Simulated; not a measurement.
# NaCl: restoring forces

NaCl is deformed so: atom 1 (Na) moved by (0.030, 0.000, 0.000) Å. What stress and forces result, by LAPW, PAW and all-electron datasets made for the crystal?


Computed with an electronic-structure code (DFT PBE, scalar-relativistic, unless a step's input says otherwise).

## 1. The system as given

The structure is cubic, space group Fm-3m (No. 225). Conventional cell: a = 5.663 Å, b = 5.663 Å, c = 5.663 Å, α = 90.00°, β = 90.00°, γ = 90.00°. Na (site symmetry m-3m) is surrounded by 6 Cl at 2.83 Å. Around Cl (site symmetry m-3m) lie 6 Na at 2.83 Å.

Coordinates:

```cif
data_structure
_symmetry_space_group_name_H-M 'Fm-3m'
_symmetry_Int_Tables_number 225
_cell_length_a 5.6635
_cell_length_b 5.6635
_cell_length_c 5.6635
_cell_angle_alpha 90.000
_cell_angle_beta 90.000
_cell_angle_gamma 90.000
_cell_volume 181.66
loop_
_atom_site_label
_atom_site_type_symbol
_atom_site_symmetry_multiplicity
_atom_site_Wyckoff_symbol
_atom_site_fract_x
_atom_site_fract_y
_atom_site_fract_z
_atom_site_occupancy
Na1 Na 4 a 0.00000 0.00000 0.00000 1
Cl1 Cl 4 b 0.50000 0.00000 0.00000 1
```

The file gives the conventional cell by its symmetry; the runs use the cell typed in the input.

Atoms are numbered in the order of the input: Na1, Cl2.

## 2. After the deformation

Space group Fm-3m before, I4mm after.

## 3. Full-potential LAPW

input.yaml

```yaml
crystal:
  lattice:
    - [0.0, 2.83175, 2.83175]
    - [2.83175, 0.0, 2.83175]
    - [2.83175, 2.83175, 0.0]
  atoms:
    - { symbol: Na, position: [-0.0052970778, 0.0052970778, 0.0052970778] }
    - { symbol: Cl, position: [0.5, 0.5, 0.5] }
kpoints:
  mp_grid: { grid: [8, 8, 8] }
scf:
  occupations: { method: fermi_dirac, width: 0.03 }
hamiltonian:
  xc: pbe
  pseudopotentials: { kind: all_electron, lapw: { basis_error: 0.0005 } }
output:
  forces: true
  stress: true
  eigenvalues: true
```

The log of the run, shortened:

```text
LAPW: plane waves up to 6.930 Å⁻¹, error target 5.0e-4 eV per atom; small_component_spin mean_spin; Na in spheres of 1.397 Å, 9 of its electrons in bands, Dirac shells []; Cl in spheres of 1.404 Å, 15 of its electrons in bands, Dirac shells []
[...]
Pseudopotentials: kind: all_electron
Pseudopotential: Na, LAPW, valence charge 9, Koelling and Harmon's equation, gaussian nucleus
Pseudopotential: Cl, LAPW, valence charge 15, Koelling and Harmon's equation, gaussian nucleus
Functional definition: PBE
[...]
Crystal: 2 atoms, lattice volume = 45.415 Å³
Basis set: ecut = 182.98182965799543 eV, 259 PW (Γ), exchange–correlation at level 2
Bands: 16, of which v1, the nominal top of the filled ones, is band 12 counted from 1 (11 counted from 0)
Symmetry: 8 space group operations
Space group: I4mm (ITA 107), of the structure as read, at distance tolerance 3.6e-5 Å
k-points: 59 of 512 (time reversal used)
[...]
SCF iter   1: F=—  HF=-16981.943329 eV  |F-HF|=—  |Δ(HF+E_count)|=         —  Δρ=2.16e-2  dr2=4.17e-1  ethr=1.74e-3  ⟨swp⟩=2.0  Hψ=6020  notcnv=0
[...]
the basis was enlarged: its passes take 225.9 KiB over the memory plan, 1 of 1 planned eigensolver slots
[...]
SCF iter   7: F=-16981.746273 eV  HF=-16981.746273 eV  |F-HF|=3.29e-9  |Δ(HF+E_count)|=   5.45e-7  Δρ=1.16e-6  dr2=8.90e-10  ethr=5.39e-10  ⟨swp⟩=3.0  Hψ=2798  notcnv=0
[...]
SCF converged after 7 iterations
Free energy (F): -16981.746273 eV
[...]
E sigma→0 (E₀):  -16981.746273 eV
Fermi energy:    3.766917 eV
[...]
--- Forces (eV/Å), atoms counted from 1 ---
  atom   1  Na    -0.03872726    -0.00000000     0.00000000
  atom   2  Cl     0.03872718     0.00000000     0.00000000
[...]
--- Stress (GPa, compression-positive) ---
        0.466606       0.000000       0.000000
        0.000000       0.431972      -0.000000
        0.000000      -0.000000       0.431972
  P = ⅓ Tr σ = 0.4435 GPa (4.435 kbar)
--- Band table (eV; the first three rows and the last of 59) ---
  k-point 0: bands = ["-242.1344", "-181.0435", "-181.0435", "-181.0435", "-47.7336", "-19.6451", "-19.6451", "-19.6451", "-11.4262", "1.2026", "1.2029", "1.2029", "6.2634", "12.2256", "12.2256", "12.2259"]
[...]
```

Wall time 8.6 s (1 thread, shared host).

In short: pressure 0.44 GPa; gap on the k mesh 5.06 eV; largest force 0.039 eV/Å.

## 4. PAW on the default files

input.yaml: that of step 3 with these lines changed.

```diff
@@ -14,3 +14,3 @@
   xc: pbe
-  pseudopotentials: { kind: all_electron, lapw: { basis_error: 0.0005 } }
+  pseudopotentials: { kind: paw }
 output:
@@ -19 +19,2 @@
   eigenvalues: true
+  efg: { contact_densities: true }
```

The log of the run:

```text
Engine: dft
Pseudopotentials: kind: paw
Pseudopotential: Na, paw, valence charge 9, recommended cutoff 420 eV (normal)
Pseudopotential: Cl, paw, valence charge 7, recommended cutoff 420 eV (normal)
[... 1 set-up line as earlier in the session ...]
  parameter kappa = 0.804
  parameter beta = 0.06672455060314922
  exchange = pbe_x(kappa = kappa, mu = beta*pi^2/3)
  correlation = pbe_c(beta = beta)
Crystal: 2 atoms, lattice volume = 45.415 Å³
Basis set: ecut = 420 eV, 893 PW (Γ), exchange–correlation on 54×54×54 points (8 copies of the dense FFT grid, shifted against one another)
Bands: 12, of which v1, the nominal top of the filled ones, is band 8 counted from 1 (7 counted from 0)
[... 2 set-up lines as earlier in the session ...]
k-points: 59 of 512 (time reversal used)
Non-local potential: Na, projectors of the file, l = 0: 3, l = 1: 2, l = 2: 1
Non-local potential: Cl, projectors of the file, l = 0: 2, l = 1: 2, l = 2: 2
PAW form: soft (Blöchl's): semilocal exchange-correlation on the pseudo side does not see the compensation charge
PAW one-centre angular grid: Na, 110 points (default); XC on 64 Gauss nodes
PAW one-centre angular grid: Cl, 110 points (default); XC on 64 Gauss nodes
Initial density: superposition of atomic densities (neutral atoms: chi_scale 0, normalization atom), corrected by the library's trained network
Initial wavefunctions: pseudopotential atomic-orbital guess
Functional: x = pbe(κ = 0.804, μ = 0.2195149727645171), c = pbe(β = 0.06672455060314922)
SCF iter   1: F=—  HF=-2569.553555 eV  |F-HF|=—  |Δ(HF+E_count)|=         —  Δρ=9.14e-4  dr2=5.34e-4  ethr=1.77e-3  ⟨swp⟩=6.0  Hψ=4216  notcnv=0
preconditioner: auto → none  [insulator: Δε(μ)=5.058 eV  Ē_g=20.892 eV  σ=0.030 eV  W_gap=1.00  n_scr=14 (ndim 8)  ℏωp=20.6 eV  f_vac=0.034  D(μ)=0.00/eV (n_scr^D=0)  ε∞_Penn≈2.0]
SCF iter   2: F=—  HF=-2569.553646 eV  |F-HF|=—  |Δ(HF+E_count)|=   9.11e-5  Δρ=1.03e-3  dr2=7.33e-4  ethr=3.33e-6  ⟨swp⟩=2.0  Hψ=1635  notcnv=0
SCF iter   3: F=—  HF=-2569.553451 eV  |F-HF|=—  |Δ(HF+E_count)|=   1.95e-4  Δρ=5.11e-4  dr2=1.86e-4  ethr=3.33e-6  ⟨swp⟩=2.0  Hψ=814  notcnv=0
SCF iter   4: F=—  HF=-2569.553396 eV  |F-HF|=—  |Δ(HF+E_count)|=   5.57e-5  Δρ=1.91e-4  dr2=2.64e-5  ethr=1.17e-6  ⟨swp⟩=2.2  Hψ=843  notcnv=0
SCF iter   5: F=—  HF=-2569.553420 eV  |F-HF|=—  |Δ(HF+E_count)|=   2.46e-5  Δρ=4.74e-5  dr2=1.63e-6  ethr=1.65e-7  ⟨swp⟩=2.0  Hψ=901  notcnv=0
SCF iter   6: F=—  HF=-2569.553420 eV  |F-HF|=—  |Δ(HF+E_count)|=   4.06e-7  Δρ=1.96e-5  dr2=2.76e-7  ethr=1.02e-8  ⟨swp⟩=2.4  Hψ=890  notcnv=0
SCF iter   7: F=-2569.553420 eV  HF=-2569.553420 eV  |F-HF|=2.66e-8  |Δ(HF+E_count)|=   7.92e-8  Δρ=7.12e-6  dr2=3.62e-8  ethr=6.25e-10  ⟨swp⟩=4.0  Hψ=2096  notcnv=0
SCF 1 converged in 7 iterations: F = -2569.553420 eV  dr2 = 3.62e-8
SCF converged after 7 iterations
Free energy (F): -2569.553420 eV
Harris-Foulkes:  -2569.553420 eV  (|F-HF|=2.66e-8)
Internal energy: -2569.553420 eV  (E = F + TS)
E sigma→0 (E₀):  -2569.553420 eV
Fermi energy:    3.574364 eV
--- Per-component energies (eV) ---
  E_band       = -236.207518
  E_kinetic    = 282.973659
  E_local      = -1535.900209  (includes V_loc(G=0)·N_el)
  E_nonlocal   = 143.555007
  E_hartree    = 541.630356
  E_xc         = -147.040046
  E_vxc        = -173.314289  (∫ρ·V_xc dr)
  E_paw        = -922.540728  (= ΣΔE_a)
  E_vpaw       = -36.785470  (= ΣTr[D̂ρ^β])
  E_aug_tail   = 0.000069  (compensation charges beyond the density's cutoff)
  E_ewald      = -932.231528
  E_smearing   = -0.000000  (= −TS)
  E_closure    = -0.000000  (closes the sum)
  Σ components = -2569.553420   (vs F -2569.553420, Δ=0.00e0)
--- Forces (eV/Å), atoms counted from 1 ---
  atom   1  Na    -0.03861939    -0.00000000     0.00000000
  atom   2  Cl     0.03862630    -0.00000000     0.00000000
  max |Σ_I F_I| component: 6.91e-6 eV/Å
--- Stress (GPa, compression-positive) ---
        0.452675       0.000000       0.000000
        0.000000       0.418739       0.000000
        0.000000       0.000000       0.418739
  P = ⅓ Tr σ = 0.4301 GPa (4.301 kbar)
--- Band table (eV; the first three rows and the last of 59) ---
  k-point 0: bands = ["-47.9223", "-19.8330", "-19.8330", "-19.8330", "-11.6179", "1.0104", "1.0107", "1.0107", "6.0704", "12.0326", "12.0326", "12.0329"]
  k-point 1: bands = ["-47.9222", "-19.8371", "-19.8333", "-19.8333", "-11.5730", "0.6499", "0.9710", "0.9712", "6.5608", "11.5120", "12.2182", "12.2184"]
  k-point 2: bands = ["-47.9220", "-19.8468", "-19.8340", "-19.8340", "-11.4616", "-0.0628", "0.8787", "0.8789", "7.5335", "10.9553", "12.2920", "12.2926"]
  k-point 58: bands = ["-47.9214", "-19.8463", "-19.8463", "-19.8426", "-11.2334", "-0.1497", "-0.1497", "0.2755", "9.7554", "10.6503", "10.6503", "12.2634"]
```

Run time: 2.6 s. Hardware: 1 thread, shared host.

In short: pressure 0.43 GPa; gap on the k mesh 5.06 eV; largest force 0.039 eV/Å.

## 5. Datasets made for this crystal

input.yaml: that of step 4 with these lines changed.

```diff
@@ -14,3 +14,3 @@
   xc: pbe
-  pseudopotentials: { kind: paw }
+  pseudopotentials: { kind: all_electron, datasets: crystal }
 output:
```

The log of the run, shortened:

```text
[...]
[... 1 set-up line as earlier in the session ...]
Pseudopotential: Na, paw, valence charge 9, recommended cutoff 180 eV (normal), Koelling and Harmon's equation, gaussian nucleus
Pseudopotential: Cl, paw, valence charge 7, recommended cutoff 180 eV (normal), Koelling and Harmon's equation, gaussian nucleus
[... 1 set-up line as earlier in the session ...]
[...]
Crystal: 2 atoms, lattice volume = 45.415 Å³
Basis set: ecut = 180 eV, 259 PW (Γ), exchange–correlation on 36×36×36 points (8 copies of the dense FFT grid, shifted against one another)
Bands: 12, of which v1, the nominal top of the filled ones, is band 8 counted from 1 (7 counted from 0)
[... 2 set-up lines as earlier in the session ...]
k-points: 59 of 512 (time reversal used)
[...]
--- Forces (eV/Å), atoms counted from 1 ---
  atom   1  Na    -0.03867293    -0.00000000     0.00000000
  atom   2  Cl     0.03868673     0.00000000     0.00000000
[...]
--- Stress (GPa, compression-positive) ---
        0.465616       0.000000       0.000000
        0.000000       0.431587       0.000000
        0.000000       0.000000       0.431587
  P = ⅓ Tr σ = 0.4429 GPa (4.429 kbar)
--- PAW observables at the nuclei: V_zz in 10²¹ V/m², potentials from the cell's mean, atoms counted from 1 ---
  atom   1  Na V_zz =    -0.004284   η = 0.0000   by run symmetry: allowed
            electrostatic potential = -975.092058 V   contact ρ = 5907.050246 e/Å³
  atom   2  Cl V_zz =    -0.005366   η = 0.0000   by run symmetry: allowed
            electrostatic potential = -1772.469861 V   contact ρ = 24117.838712 e/Å³
--- Band table (eV; the first three rows and the last of 59) ---
  k-point 0: bands = ["-47.7336", "-19.6451", "-19.6451", "-19.6451", "-11.4261", "1.2026", "1.2029", "1.2029", "6.2633", "12.2255"]
[...]
```

It took 6.4 s on 1 thread, shared host.

This run gives: pressure 0.44 GPa; gap on the k mesh 5.06 eV; largest force 0.039 eV/Å.

## 6. Side by side

Stress (GPa, compression positive):

```
          method    xx    yy    zz    yz    xz    xy
            LAPW  0.47  0.43  0.43  0.00  0.00  0.00
             PAW  0.45  0.42  0.42  0.00  0.00  0.00
crystal datasets  0.47  0.43  0.43  0.00  0.00  0.00
```

Forces (eV/Å):

```
atom  LAPW x  LAPW y  LAPW z   PAW x  PAW y  PAW z  crystal datasets x  crystal datasets y  crystal datasets z
 Na1  -0.039   0.000   0.000  -0.039  0.000  0.000              -0.039               0.000               0.000
 Cl2   0.039   0.000   0.000   0.039  0.000  0.000               0.039               0.000               0.000
```

```
          method  pressure (GPa)  gap on the k mesh (eV)  largest force (eV/Å)  Vzz Na1 (10²¹ V/m²)  Vzz Cl2 (10²¹ V/m²)  SCF cycles   time
            LAPW            0.44                    5.06                 0.039                    –                    –           7  8.6 s
             PAW            0.43                    5.06                 0.039                    –                    –           7  2.6 s
crystal datasets            0.44                    5.06                 0.039                 0.00                -0.01           9  6.4 s
```

## 7. What came out

```
                                 quantity                                           value
                                 pressure  LAPW 0.44, PAW 0.43, crystal datasets 0.44 GPa
largest shear or deviatoric stress (LAPW)                                        0.02 GPa
              force on Na1 along the move                                     -0.039 eV/Å
```

What this shows: The force on Na1 points against the move, a stiffness of 1.29 eV/Å² with all periodic images moving together. No run of the undeformed cell stands beside it, so the pressure and stress hold what the given cell had before the change. Crystal datasets: stress within 0.01 GPa of LAPW, forces within 1 meV/Å.
